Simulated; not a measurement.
**GeN (quartet): the correlation ladder at distance Ge1–N2 = 1.830 Å, cc-pVDZ**

Aim: climb from Hartree-Fock through coupled cluster and multireference methods for GeN (quartet) at one geometry and basis, and see what each rung misses.

Method: cc-pVDZ, core rule «outside noble gas», up to 15 orbitals frozen; program: unnamed code, Gaussian basis.

The runs, in order: UHF; CCSD(T) on ROHF; CCSD(T) on UHF; BCCD(T) on ROHF; CISD as a restricted active space (open shells left free, so some higher excitations enter); CCSDT(Q) on ROHF; CCSDT(Q) on UHF; CISDTQ; CCSDTQ on ROHF; CCSDTQ on UHF; CASSCF and MRCISD+Q, 5 electrons in 5 orbitals; CASSCF and NEVPT2, 5 electrons in 5 orbitals; CASSCF and MRCISD+Q, 9 electrons in 8 orbitals; CASSCF and NEVPT2, 9 electrons in 8 orbitals; Full CI.

2 further runs of the same task are left out: 1 for a known fault of the program, 1 that didn't finish. Runs told in other sessions of the task aren't counted.

## 1. The system

The geometry derives from a PBE0/def2-TZVP stationary point (not a proven minimum). One bond is set to the value named and the two fragments are kept rigid. No spin-orbit coupling is included. The filled d shell of Ge may be among the frozen orbitals whatever the setting's name suggests.

2 atoms, charge 0, spin multiplicity 4.

Atoms are counted from 1 here; the program's logs count them from 0.

Bond lengths: Ge1–N2 1.830 Å.

As a file:

```xyz
2

Ge    0.00000    0.00000    0.00000
N     0.00000    0.00000    1.83000
```

In the tables R marks a restricted open-shell determinant and U an unrestricted one; 'pair' is the active space of 5 electrons in 5 orbitals; 'valence' is the active space of 9 electrons in 8 orbitals; energies count from the table's Hartree-Fock row.

## 2. UHF

The input, in.yaml:

```yaml
crystal:
  periodic: [false, false, false]
  atoms:
    - {symbol: Ge, position_ang: [0.000000, 0.000000, 0.000000]}
    - {symbol: N, position_ang: [0.000000, 0.000000, 1.830000]}
basis:
  gaussian: {orbitals: cc-pVDZ}
magnetization: {spin_polarized: true, initial_magnetization: 3}
hamiltonian: {xc: hf}
output: {orbitals: {seedname: orbitals}}
```

Started as:

```
dft run in.yaml --threads 1 --pin off --events-out ev --progress --plain --max-ram 2880MiB --backend cpu
```

The program printed:

```text
Functional definition: HF
  name "HF"
  cite "Fock, Z. Phys. 61, 126 (1930) doi:10.1007/BF01340294"
  parent pbe
  exchange = exact_x
  correlation = 0
465 factors; integrals over basis functions are off by at most 4.2e-4 eV
mean field evaluation 1: about -57948.9553 eV, gradient 1.0e1 eV
mean field evaluation 2: about -57948.9587 eV, gradient 1.0e1 eV
mean field evaluation 4: about -57949.8961 eV, gradient 1.9e0 eV
mean field evaluation 8: about -57950.0067 eV, gradient 2.8e-1 eV
mean field evaluation 16: about -57950.0113 eV, gradient 5.1e-3 eV
mean field evaluation 32: about -57951.1375 eV, gradient 1.1e-2 eV
mean field evaluation 64: about -57951.1279 eV, gradient 1.7e-1 eV
mean field evaluation 96: about -57950.0109 eV, gradient 8.0e-2 eV
mean field evaluation 128: about -57950.4990 eV, gradient 5.5e-1 eV
mean field evaluation 160: about -57950.0113 eV, gradient 1.5e-3 eV
mean field evaluation 192: about -57951.0032 eV, gradient 1.6e0 eV
mean field evaluation 224: about -57950.5162 eV, gradient 1.5e-1 eV
mean field -57951.13750045 eV, -2129.6650224496 hartree, gradient 6.3e-6 eV, S^2 3.785853; 8 other end points of the search recorded, 0 dependent functions left out
reference -57951.13750045 eV, -2129.6650224496 hartree; 21, 18 occupied and 20, 23 virtual orbitals, 465 factors
Total energy: -57951.13750045 eV, -2129.6650224496 hartree
```

Wall time 3.4 s (1 thread of AMD EPYC 7R13, shared host).

From the report: ⟨S²⟩ of the determinant 3.786 (pure quartet: 3.75).

## 3. CCSD(T) on ROHF

The input, in.yaml:

```yaml
crystal:
  periodic: [false, false, false]
  atoms:
    - {symbol: Ge, position_ang: [0.000000, 0.000000, 0.000000]}
    - {symbol: N, position_ang: [0.000000, 0.000000, 1.830000]}
basis:
  gaussian: {orbitals: cc-pVDZ}
magnetization: {spin_polarized: false, initial_magnetization: 3}
correlation: {method: ccsd_t, electrons: outside_noble_gas}
```

Same command.

The program printed, shortened:

```text
Functional definition: HF
  name "HF"
  cite "Fock, Z. Phys. 61, 126 (1930) doi:10.1007/BF01340294"
  parent pbe
[...]
465 factors; integrals over basis functions are off by at most 4.2e-4 eV
[...]
mean field -57950.87447366 eV, -2129.6553563933 hartree, gradient 1.6e-6 eV, S^2 3.750000; 18 other end points of the search recorded, 0 dependent functions left out
[...]
determinant -57950.87447366 eV, -2129.6553563933 hartree, with singles and doubles -57955.89713334 eV, -2129.8399357323 hartree
determinant -57950.19347243 eV, -2129.6303300600 hartree, with singles and doubles -57955.74349013 eV, -2129.8342894483 hartree
determinant -57949.76240900 eV, -2129.6144887709 hartree, with singles and doubles -57955.19352657 eV, -2129.8140786605 hartree
determinant -57944.75082735 eV, -2129.4303165424 hartree, with singles and doubles -57951.08733791 eV, -2129.6631790105 hartree
determinant -57950.87447366 eV, -2129.6553563933 hartree, with singles and doubles -57955.89780904 eV, -2129.8399605638 hartree
determinant -57950.19347243 eV, -2129.6303300600 hartree, with singles and doubles -57955.75903996 eV, -2129.8348608940 hartree
15 core orbitals not correlated: weight in the atoms' cores, before any rotation towards them, 0.997 or more for the frozen orbitals, at most 0.003 for the correlated occupied ones
reference -57950.19347243 eV, -2129.6303300600 hartree; 6, 3 occupied and 20, 23 virtual orbitals, 465 factors
second order -4.45931270 eV of doubles, -0.14486006 eV of singles
cycle   1  -5.56556690 eV  change    6.2e-7 eV  update   2.9e-6
perturbative correction -0.26380743 eV, -0.0096947444 hartree
WARN: the results are in doubt because among natural orbitals full CI differs from the method by -0.161 eV
Total energy: -57956.02284677 eV, -2129.8445556156 hartree
In doubt: among natural orbitals full CI differs from the method by -0.161 eV
```

Wall time 8 s (1 thread of AMD EPYC 7R13, shared host).

From the report: correlation -5.8294 eV; T1 0.062; largest double amplitude 0.11. The program marks this result as in doubt; its last lines say why.

## 4. CCSD(T) on UHF

Changes to in.yaml since step 3:

```diff
@@ -7,3 +7,3 @@
   gaussian: {orbitals: cc-pVDZ}
-magnetization: {spin_polarized: false, initial_magnetization: 3}
+magnetization: {spin_polarized: true, initial_magnetization: 3}
 correlation: {method: ccsd_t, electrons: outside_noble_gas}
```

Same command.

The program printed, shortened:

```text
Functional definition: HF
  name "HF"
  cite "Fock, Z. Phys. 61, 126 (1930) doi:10.1007/BF01340294"
  parent pbe
[...]
465 factors; integrals over basis functions are off by at most 4.2e-4 eV
[...]
mean field -57951.13750045 eV, -2129.6650224496 hartree, gradient 2.1e-6 eV, S^2 3.785853; 16 other end points of the search recorded, 0 dependent functions left out
determinant -57951.13750045 eV, -2129.6650224496 hartree, with singles and doubles -57955.90552728 eV, -2129.8402442039 hartree
determinant -57950.51816976 eV, -2129.6422624668 hartree, with singles and doubles -57955.75817264 eV, -2129.8348290207 hartree
determinant -57950.01132042 eV, -2129.6236360970 hartree, with singles and doubles -57955.21108098 eV, -2129.8147237729 hartree
determinant -57947.66700752 eV, -2129.5374841869 hartree, with singles and doubles -57952.41075167 eV, -2129.7118135692 hartree
determinant -57951.13750045 eV, -2129.6650224496 hartree, with singles and doubles -57955.90625039 eV, -2129.8402707775 hartree
determinant -57950.51816976 eV, -2129.6422624668 hartree, with singles and doubles -57955.77531906 eV, -2129.8354591399 hartree
15 core orbitals not correlated: weight in the atoms' cores, before any rotation towards them, 0.995 or more for the frozen orbitals, at most 0.004 for the correlated occupied ones
reference -57950.51816976 eV, -2129.6422624668 hartree; 6, 3 occupied and 20, 23 virtual orbitals, 465 factors
second order -4.26554739 eV of doubles, -0.00000000 eV of singles
cycle   1  -5.25714776 eV  change    1.5e-6 eV  update   3.2e-6
perturbative correction -0.23743219 eV, -0.0087254722 hartree
WARN: the results are in doubt because among natural orbitals full CI differs from the method by -0.147 eV
Total energy: -57956.01274972 eV, -2129.8441845559 hartree
In doubt: among natural orbitals full CI differs from the method by -0.147 eV
```

Wall time 8.5 s (1 thread of AMD EPYC 7R13, shared host).

From the report: ⟨S²⟩ of the determinant 3.956 (pure quartet: 3.75); correlation -5.4946 eV; T1 0.054; largest double amplitude 0.12. Mind the lines of doubt at the end of the log.

## 5. BCCD(T) on ROHF

The input, in.yaml:

```yaml
crystal:
  periodic: [false, false, false]
  atoms:
    - {symbol: Ge, position_ang: [0.000000, 0.000000, 0.000000]}
    - {symbol: N, position_ang: [0.000000, 0.000000, 1.830000]}
basis:
  gaussian: {orbitals: cc-pVDZ}
magnetization: {spin_polarized: false, initial_magnetization: 3}
correlation: {method: bccd_t, electrons: outside_noble_gas}
```

Launched as before.

The program printed, shortened:

```text
Functional definition: HF
  name "HF"
  cite "Fock, Z. Phys. 61, 126 (1930) doi:10.1007/BF01340294"
  parent pbe
[...]
465 factors; integrals over basis functions are off by at most 4.2e-4 eV
[...]
mean field -57950.87447366 eV, -2129.6553563933 hartree, gradient 1.6e-6 eV, S^2 3.750000; 18 other end points of the search recorded, 0 dependent functions left out
[...]
determinant -57950.87447366 eV, -2129.6553563933 hartree, with singles and doubles -57955.89713334 eV, -2129.8399357323 hartree
determinant -57950.19347243 eV, -2129.6303300600 hartree, with singles and doubles -57955.74349013 eV, -2129.8342894483 hartree
determinant -57949.76240900 eV, -2129.6144887709 hartree, with singles and doubles -57955.19352657 eV, -2129.8140786605 hartree
determinant -57944.75082735 eV, -2129.4303165424 hartree, with singles and doubles -57951.08733791 eV, -2129.6631790105 hartree
determinant -57950.87447366 eV, -2129.6553563933 hartree, with singles and doubles -57955.89780904 eV, -2129.8399605638 hartree
determinant -57950.19347243 eV, -2129.6303300600 hartree, with singles and doubles -57955.75903996 eV, -2129.8348608940 hartree
15 core orbitals not correlated: weight in the atoms' cores, before any rotation towards them, 0.997 or more for the frozen orbitals, at most 0.003 for the correlated occupied ones
reference -57950.19347243 eV, -2129.6303300600 hartree; 6, 3 occupied and 20, 23 virtual orbitals, 465 factors
second order -4.45931270 eV of doubles, -0.14486006 eV of singles
cycle   1  -5.52890792 eV  change    3.7e-2 eV  update   3.0e-2
[...]
cycle  15  -5.53601708 eV  change    1.5e-6 eV  update   4.2e-6
perturbative correction -0.29172292 eV, -0.0107206197 hartree
WARN: the results are in doubt because among natural orbitals full CI differs from the method by -0.153 eV
Total energy: -57956.02121244 eV, -2129.8444955550 hartree
In doubt: among natural orbitals full CI differs from the method by -0.153 eV
```

Run time: 7 s. Hardware: 1 thread of AMD EPYC 7R13, shared host.

From the report: correlation -5.8277 eV; largest double amplitude 0.12. The program marks this result as in doubt; its last lines say why.

## 6. CISD as a restricted active space (open shells left free, so some higher excitations enter)

Changes to in.yaml since step 5:

```diff
@@ -8,2 +8,2 @@
 magnetization: {spin_polarized: false, initial_magnetization: 3}
-correlation: {method: bccd_t, electrons: outside_noble_gas}
+correlation: {active_space: {ras: {orbitals: [3, 3, 20], electrons: 9, max_holes: 2, max_particles: 2}, fixed_orbitals: true}}
```

Same command.

The program printed, shortened:

```text
Functional definition: HF
  name "HF"
  cite "Fock, Z. Phys. 61, 126 (1930) doi:10.1007/BF01340294"
  parent pbe
[...]
465 factors; integrals over basis functions are off by at most 4.2e-4 eV
[...]
mean field -57950.87447366 eV, -2129.6553563933 hartree, gradient 1.6e-6 eV, S^2 3.750000; 18 other end points of the search recorded, 0 dependent functions left out
reference -57950.87447366 eV, -2129.6553563933 hartree; 21, 18 occupied and 20, 23 virtual orbitals, 465 factors
state -57955.62767578 eV, -2129.8300333497 hartree
Total energy: -57955.62767578 eV, -2129.8300333497 hartree
```

Run time: 3.8 s. Hardware: 1 thread of AMD EPYC 7R13, shared host.

From the report: 12,548 determinants.

## 7. CCSDT(Q) on ROHF

Changes to in.yaml since step 6:

```diff
@@ -8,2 +8,2 @@
 magnetization: {spin_polarized: false, initial_magnetization: 3}
-correlation: {active_space: {ras: {orbitals: [3, 3, 20], electrons: 9, max_holes: 2, max_particles: 2}, fixed_orbitals: true}}
+correlation: {method: ccsdt_q, electrons: outside_noble_gas}
```

Same command.

The program printed, shortened:

```text
Functional definition: HF
  name "HF"
  cite "Fock, Z. Phys. 61, 126 (1930) doi:10.1007/BF01340294"
  parent pbe
[...]
774 factors; integrals over basis functions are off by at most 2.4e-7 eV
[...]
mean field -57950.87463342 eV, -2129.6553622644 hartree, gradient 1.4e-6 eV, S^2 3.750000; 18 other end points of the search recorded, 0 dependent functions left out
[...]
determinant -57950.87463342 eV, -2129.6553622644 hartree, with singles and doubles -57955.89729717 eV, -2129.8399417528 hartree
determinant -57950.19361722 eV, -2129.6303353806 hartree, with singles and doubles -57955.74363441 eV, -2129.8342947507 hartree
determinant -57949.76257414 eV, -2129.6144948398 hartree, with singles and doubles -57955.19368531 eV, -2129.8140844940 hartree
determinant -57944.75098366 eV, -2129.4303222868 hartree, with singles and doubles -57951.08748992 eV, -2129.6631845965 hartree
determinant -57950.87463342 eV, -2129.6553622644 hartree, with singles and doubles -57955.89797269 eV, -2129.8399665779 hartree
determinant -57950.19361722 eV, -2129.6303353806 hartree, with singles and doubles -57955.75918407 eV, -2129.8348661902 hartree
15 core orbitals not correlated: weight in the atoms' cores, before any rotation towards them, 0.997 or more for the frozen orbitals, at most 0.003 for the correlated occupied ones
reference -57950.19361722 eV, -2129.6303353806 hartree; 6, 3 occupied and 20, 23 virtual orbitals, 774 factors
second order -4.45931680 eV of doubles, -0.14485978 eV of singles
cycle   1  -5.08582787 eV  change   -4.8e-1 eV  update   1.1e-1
[...]
cycle   9  -6.08342467 eV  change   -1.7e-7 eV  update   5.6e-8
perturbative correction -0.13357018 eV, -0.0049086135 hartree
WARN: these amplitudes may be one of several solutions (largest doubles amplitude 0.67, level shift 0.00 eV)
Total energy: -57956.41061206 eV, -2129.8588057272 hartree
```

Run time: 28 s. Hardware: 1 thread of AMD EPYC 7R13, shared host; peak memory 0.4 GiB.

From the report: correlation -6.2170 eV; T1 0.074; largest double amplitude 0.67. The report flags that the cluster equations may have other roots.

## 8. CCSDT(Q) on UHF

Changes to in.yaml since step 7:

```diff
@@ -7,3 +7,3 @@
   gaussian: {orbitals: cc-pVDZ}
-magnetization: {spin_polarized: false, initial_magnetization: 3}
+magnetization: {spin_polarized: true, initial_magnetization: 3}
 correlation: {method: ccsdt_q, electrons: outside_noble_gas}
```

Same command.

The program printed, shortened:

```text
Functional definition: HF
  name "HF"
  cite "Fock, Z. Phys. 61, 126 (1930) doi:10.1007/BF01340294"
  parent pbe
[...]
774 factors; integrals over basis functions are off by at most 2.4e-7 eV
[...]
mean field -57951.13766142 eV, -2129.6650283651 hartree, gradient 1.7e-6 eV, S^2 3.785853; 15 other end points of the search recorded, 0 dependent functions left out
determinant -57951.13766142 eV, -2129.6650283651 hartree, with singles and doubles -57955.90569128 eV, -2129.8402502305 hartree
determinant -57950.51831425 eV, -2129.6422677767 hartree, with singles and doubles -57955.75831636 eV, -2129.8348343022 hartree
determinant -57950.01148451 eV, -2129.6236421271 hartree, with singles and doubles -57955.21123906 eV, -2129.8147295822 hartree
determinant -57947.66719165 eV, -2129.5374909534 hartree, with singles and doubles -57952.41101960 eV, -2129.7118234153 hartree
determinant -57951.13766142 eV, -2129.6650283651 hartree, with singles and doubles -57955.90641435 eV, -2129.8402768031 hartree
determinant -57950.51831425 eV, -2129.6422677767 hartree, with singles and doubles -57955.77546257 eV, -2129.8354644138 hartree
15 core orbitals not correlated: weight in the atoms' cores, before any rotation towards them, 0.995 or more for the frozen orbitals, at most 0.004 for the correlated occupied ones
reference -57950.51831425 eV, -2129.6422677767 hartree; 6, 3 occupied and 20, 23 virtual orbitals, 774 factors
second order -4.26555319 eV of doubles, -0.00000000 eV of singles
cycle   1  -4.77466012 eV  change   -5.1e-1 eV  update   9.4e-2
[...]
cycle  34  -5.76203754 eV  change    3.1e-7 eV  update   1.5e-7
perturbative correction -0.13262783 eV, -0.0048739827 hartree
WARN: these amplitudes may be one of several solutions (largest doubles amplitude 0.68, level shift 0.00 eV)
Total energy: -57956.41297962 eV, -2129.8588927333 hartree
```

Run time: 15 s. Hardware: 1 thread of AMD EPYC 7R13, shared host.

From the report: ⟨S²⟩ of the determinant 3.956 (pure quartet: 3.75); correlation -5.8947 eV; T1 0.070; largest double amplitude 0.68. The report flags that the cluster equations may have other roots.

## 9. CISDTQ

The input, in.yaml:

```yaml
crystal:
  periodic: [false, false, false]
  atoms:
    - {symbol: Ge, position_ang: [0.000000, 0.000000, 0.000000]}
    - {symbol: N, position_ang: [0.000000, 0.000000, 1.830000]}
basis:
  gaussian: {orbitals: cc-pVDZ}
magnetization: {spin_polarized: false, initial_magnetization: 3}
correlation: {active_space: {ras: {orbitals: [3, 3, 20], electrons: 9, max_holes: 4, max_particles: 4}, fixed_orbitals: true}}
```

Started as:

```
dft run in.yaml --threads 2 --pin off --events-out ev --progress --plain --max-ram 34560MiB --backend cuda --devices 0, --max-vram 37GiB
```

The program printed, shortened:

```text
Functional definition: HF
  name "HF"
  cite "Fock, Z. Phys. 61, 126 (1930) doi:10.1007/BF01340294"
  parent pbe
[...]
465 factors; integrals over basis functions are off by at most 4.2e-4 eV
[...]
mean field -57950.87447366 eV, -2129.6553563933 hartree, gradient 1.6e-6 eV, S^2 3.750000; 18 other end points of the search recorded, 0 dependent functions left out
reference -57950.87447366 eV, -2129.6553563933 hartree; 21, 18 occupied and 20, 23 virtual orbitals, 465 factors
state -57956.33226067 eV, -2129.8559263665 hartree
Total energy: -57956.33226067 eV, -2129.8559263665 hartree
```

Run time: 9.5 s. Hardware: 1 × H100 (card shared with other runs) with 2 threads of AMD EPYC 7R13, shared host; peak host memory 1 GiB.

From the report: 2,940,985 determinants.

## 10. CCSDTQ on ROHF

Changes to in.yaml since step 9:

```diff
@@ -8,2 +8,2 @@
 magnetization: {spin_polarized: false, initial_magnetization: 3}
-correlation: {active_space: {ras: {orbitals: [3, 3, 20], electrons: 9, max_holes: 4, max_particles: 4}, fixed_orbitals: true}}
+correlation: {method: ccsdtq, electrons: outside_noble_gas}
```

Same command.

The program printed, shortened:

```text
Functional definition: HF
  name "HF"
  cite "Fock, Z. Phys. 61, 126 (1930) doi:10.1007/BF01340294"
  parent pbe
[...]
774 factors; integrals over basis functions are off by at most 2.4e-7 eV
[...]
mean field -57950.87463342 eV, -2129.6553622644 hartree, gradient 9.4e-7 eV, S^2 3.750000; 18 other end points of the search recorded, 0 dependent functions left out
[...]
determinant -57950.87463342 eV, -2129.6553622644 hartree, with singles and doubles -57955.89729512 eV, -2129.8399416774 hartree
determinant -57950.19361722 eV, -2129.6303353806 hartree, with singles and doubles -57955.74363197 eV, -2129.8342946609 hartree
determinant -57949.76257414 eV, -2129.6144948397 hartree, with singles and doubles -57955.19368252 eV, -2129.8140843915 hartree
determinant -57944.75098366 eV, -2129.4303222868 hartree, with singles and doubles -57951.08748806 eV, -2129.6631845281 hartree
determinant -57950.87463342 eV, -2129.6553622644 hartree, with singles and doubles -57955.89797075 eV, -2129.8399665065 hartree
determinant -57950.19361722 eV, -2129.6303353806 hartree, with singles and doubles -57955.75918167 eV, -2129.8348661020 hartree
15 core orbitals not correlated: weight in the atoms' cores, before any rotation towards them, 0.997 or more for the frozen orbitals, at most 0.003 for the correlated occupied ones
reference -57950.19361722 eV, -2129.6303353806 hartree; 6, 3 occupied and 20, 23 virtual orbitals, 774 factors
second order -4.45931673 eV of doubles, -0.14485978 eV of singles
cycle   1  -5.08582941 eV  change   -4.8e-1 eV  update   1.1e-1
[...]
cycle  11  -6.18653638 eV  change    1.1e-7 eV  update   1.3e-7
WARN: these amplitudes may be one of several solutions (largest doubles amplitude 0.84, level shift 0.00 eV)
Total energy: -57956.38015360 eV, -2129.8576863992 hartree
```

Wall time 73 s (1 × H100 (card shared with other runs) with 2 threads of AMD EPYC 7R13, shared host); peak host memory 0.92 GiB.

From the report: correlation -6.1865 eV; T1 0.077; largest double amplitude 0.84. The report flags that the cluster equations may have other roots.

(Part 1 of 2 ends here.)
